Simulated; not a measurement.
# GeH2MeCl (CH₅ClGe): reading failed and doubtful runs

2 inputs were typed for GeH2MeCl (CH₅ClGe). Each is run as it stands; the log then has to tell whether the result can be used.

Program: an electronic-structure code, Gaussian basis. Level of theory: the settings change from run to run. These are calculated values, not measurements.

## Step 1: The relaxed structure

An earlier B3LYP-D4 in a triple-zeta def2 set relaxation fixed the geometry.

8 atoms, charge 0, spin multiplicity 1.

Atoms are counted from 1 here; the program's logs count them from 0.

Bond lengths: Ge1–H2 1.538 Å, Ge1–H3 1.538 Å, Ge1–C4 1.953 Å, Ge1–Cl8 2.185 Å, C4–H5 1.091 Å, C4–H6 1.089 Å, C4–H7 1.089 Å. Angles: H2–Ge1–H3 110.9°, H2–Ge1–C4 112.8°, H2–Ge1–Cl8 106.2°, H3–Ge1–C4 112.8°, H3–Ge1–Cl8 106.2°, C4–Ge1–Cl8 107.5°, Ge1–C4–H5 109.8°, Ge1–C4–H6 109.7°, Ge1–C4–H7 109.8°, H5–C4–H6 109.2°, H5–C4–H7 109.2°, H6–C4–H7 109.1°.

## Step 2: Attempt 1

Contents of in.yaml:

```yaml
crystal:
  periodic: [false, false, false]
  atoms:
    - {symbol: Ge, position_ang: [0.495708, -0.646446, 0.356531]}
    - {symbol: D, position_ang: [0.467985, -0.733743, 1.891396]}
    - {symbol: H, position_ang: [1.935997, -0.749295, -0.171702]}
    - {symbol: C, position_ang: [-0.453381, 0.916425, -0.329155]}
    - {symbol: H, position_ang: [0.013788, 1.827543, 0.047002]}
    - {symbol: H, position_ang: [-1.492239, 0.887091, -0.003911]}
    - {symbol: H, position_ang: [-0.420075, 0.920643, -1.417594]}
    - {symbol: Cl, position_ang: [-0.547782, -2.422208, -0.372567]}
basis:
  gaussian: {orbitals: def2-mTZVPP}
hamiltonian: {xc: {name: B3LYP}}
scf: {omitted_lower_state_checks: [starts]}
output: {forces: true}
```

Command:

```bash
dft run in.yaml --threads 4 --pin off --events-out ev --progress --plain --max-ram 3916MiB
```

What it wrote:

```text
Error: YAML parse error: error: line 5 column 16: `D` is not an element symbol (H … Og, case-exact)
 --> <input>:5:16
  |
3 |   atoms:
4 |     - {symbol: Ge, position_ang: [0.495708, -0.646446, 0.356531]}
5 |     - {symbol: D, position_ang: [0.467985, -0.733743, 1.891396]}
  |                ^ `D` is not an element symbol (H … Og, case-exact)
6 |     - {symbol: H, position_ang: [1.935997, -0.749295, -0.171702]}
7 |     - {symbol: C, position_ang: [-0.453381, 0.916425, -0.329155]}
  |
```

Run time: 0.05 s. Hardware: 4 threads of Intel Xeon at 2.50GHz, shared host.

What is wrong: Refused before any calculation. An element symbol is wrong. To mend it, correct the symbol.

## Step 3: Attempt 2

Contents of in.yaml:

```yaml
crystal:
  periodic: [false, false, false]
  atoms:
    - {symbol: Ge, position_ang: [1.090557, -1.422180, 0.784369]}
    - {symbol: H, position_ang: [1.029566, -1.614234, 4.161072]}
    - {symbol: H, position_ang: [4.259194, -1.648449, -0.377745]}
    - {symbol: C, position_ang: [-0.997438, 2.016136, -0.724142]}
    - {symbol: H, position_ang: [0.030333, 4.020594, 0.103405]}
    - {symbol: H, position_ang: [-3.282927, 1.951599, -0.008605]}
    - {symbol: H, position_ang: [-0.924165, 2.025415, -3.118707]}
    - {symbol: Cl, position_ang: [-1.205121, -5.328858, -0.819647]}
basis:
  gaussian: {orbitals: def2-TZVP}
hamiltonian: {xc: {name: B97M-V}}
scf: {lower_state_search: light}
```

Launched as before.

What it wrote:

```text
Functional definition: B97M-V
  name "B97M-V"
  cite "Mardirossian & Head-Gordon, J. Chem. Phys. 142, 074111 (2015) doi:10.1063/1.4907719"
  cite "Becke, J. Chem. Phys. 107, 8554 (1997) doi:10.1063/1.475007"
  cite "Vydrov & Van Voorhis, J. Chem. Phys. 133, 244103 (2010) doi:10.1063/1.3521275"
  # Of w^i u^j: cxij and so on, Table III.
  parameter cx00 = 1.000
  parameter cx01 = 1.308
  parameter cx02 = 1.901
  parameter cx10 = 0.416
  parameter cx11 = 3.070
  parameter css00 = 1.000
  parameter css02 = -1.855
  parameter css10 = -5.668
  parameter css32 = -20.497
  parameter css42 = -20.364
  parameter cos00 = 1.000
  parameter cos01 = 1.573
  parameter cos03 = -6.298
  parameter cos10 = 2.535
  parameter cos32 = -6.427
  parameter b = 6.0
  parameter c = 0.01
  gx(w, u) = cx00 + cx01*u + cx02*u^2 + (cx10 + cx11*u)*w
  gss(w, u) = css00 + css02*u^2 + css10*w + (css32*w^3 + css42*w^4)*u^2
  gos(w, u) = cos00 + cos01*u + cos03*u^3 + cos10*w + cos32*w^3*u^2
  exchange = spin_sum(e_x_unif_s*gx(b97_w, b97_u_x))
  correlation = spin_sum(e_c_pw_mod_same_spin*gss(b97_w, b97_u_same))
      + integral(e_c_pw_mod_opposite_spin*gos(b97_w_opposite, b97_u_opposite)) + vv10(b, c)
1014 factors; their error is unknown
mean field evaluation 1: about -70108.9910 eV, gradient 3.4e1 eV
mean field evaluation 2: about -69843.9440 eV, gradient 1.5e2 eV
mean field evaluation 4: about -69876.5538 eV, gradient 1.5e2 eV
mean field evaluation 8: about -70120.5030 eV, gradient 8.6e-1 eV
mean field evaluation 16: about -70120.5392 eV, gradient 1.8e-3 eV
mean field evaluation 32: about -70115.6982 eV, gradient 2.7e1 eV
mean field evaluation 64: about -70120.5384 eV, gradient 8.8e-2 eV
mean field evaluation 96: about -70117.4176 eV, gradient 2.5e1 eV
mean field evaluation 128: about -70120.5012 eV, gradient 1.0e0 eV
Error: SIGTERM received: run cancelled behind 143 evaluations of the mean field
```

Run time: 91 s. Hardware: 4 threads of Intel Xeon at 2.50GHz, shared host.

What is wrong: The run hit its time limit. The geometry is stretched to more than twice its size. The shortest distance is 2.40 Å (C4–H7), against 1.09 Å in the relaxed molecule. Cure: use the relaxed coordinates.

## Step 4: Summary

```tsv
attempt	level	ended	cause	time
1	B3LYP/def2-mTZVPP	refused	an element symbol is wrong	0.05 s
2	B97M-V/def2-TZVP	timeout	the geometry is stretched to more than twice its size	91 s
```

1 refused, 1 timeout. A refusal costs next to no computing time.
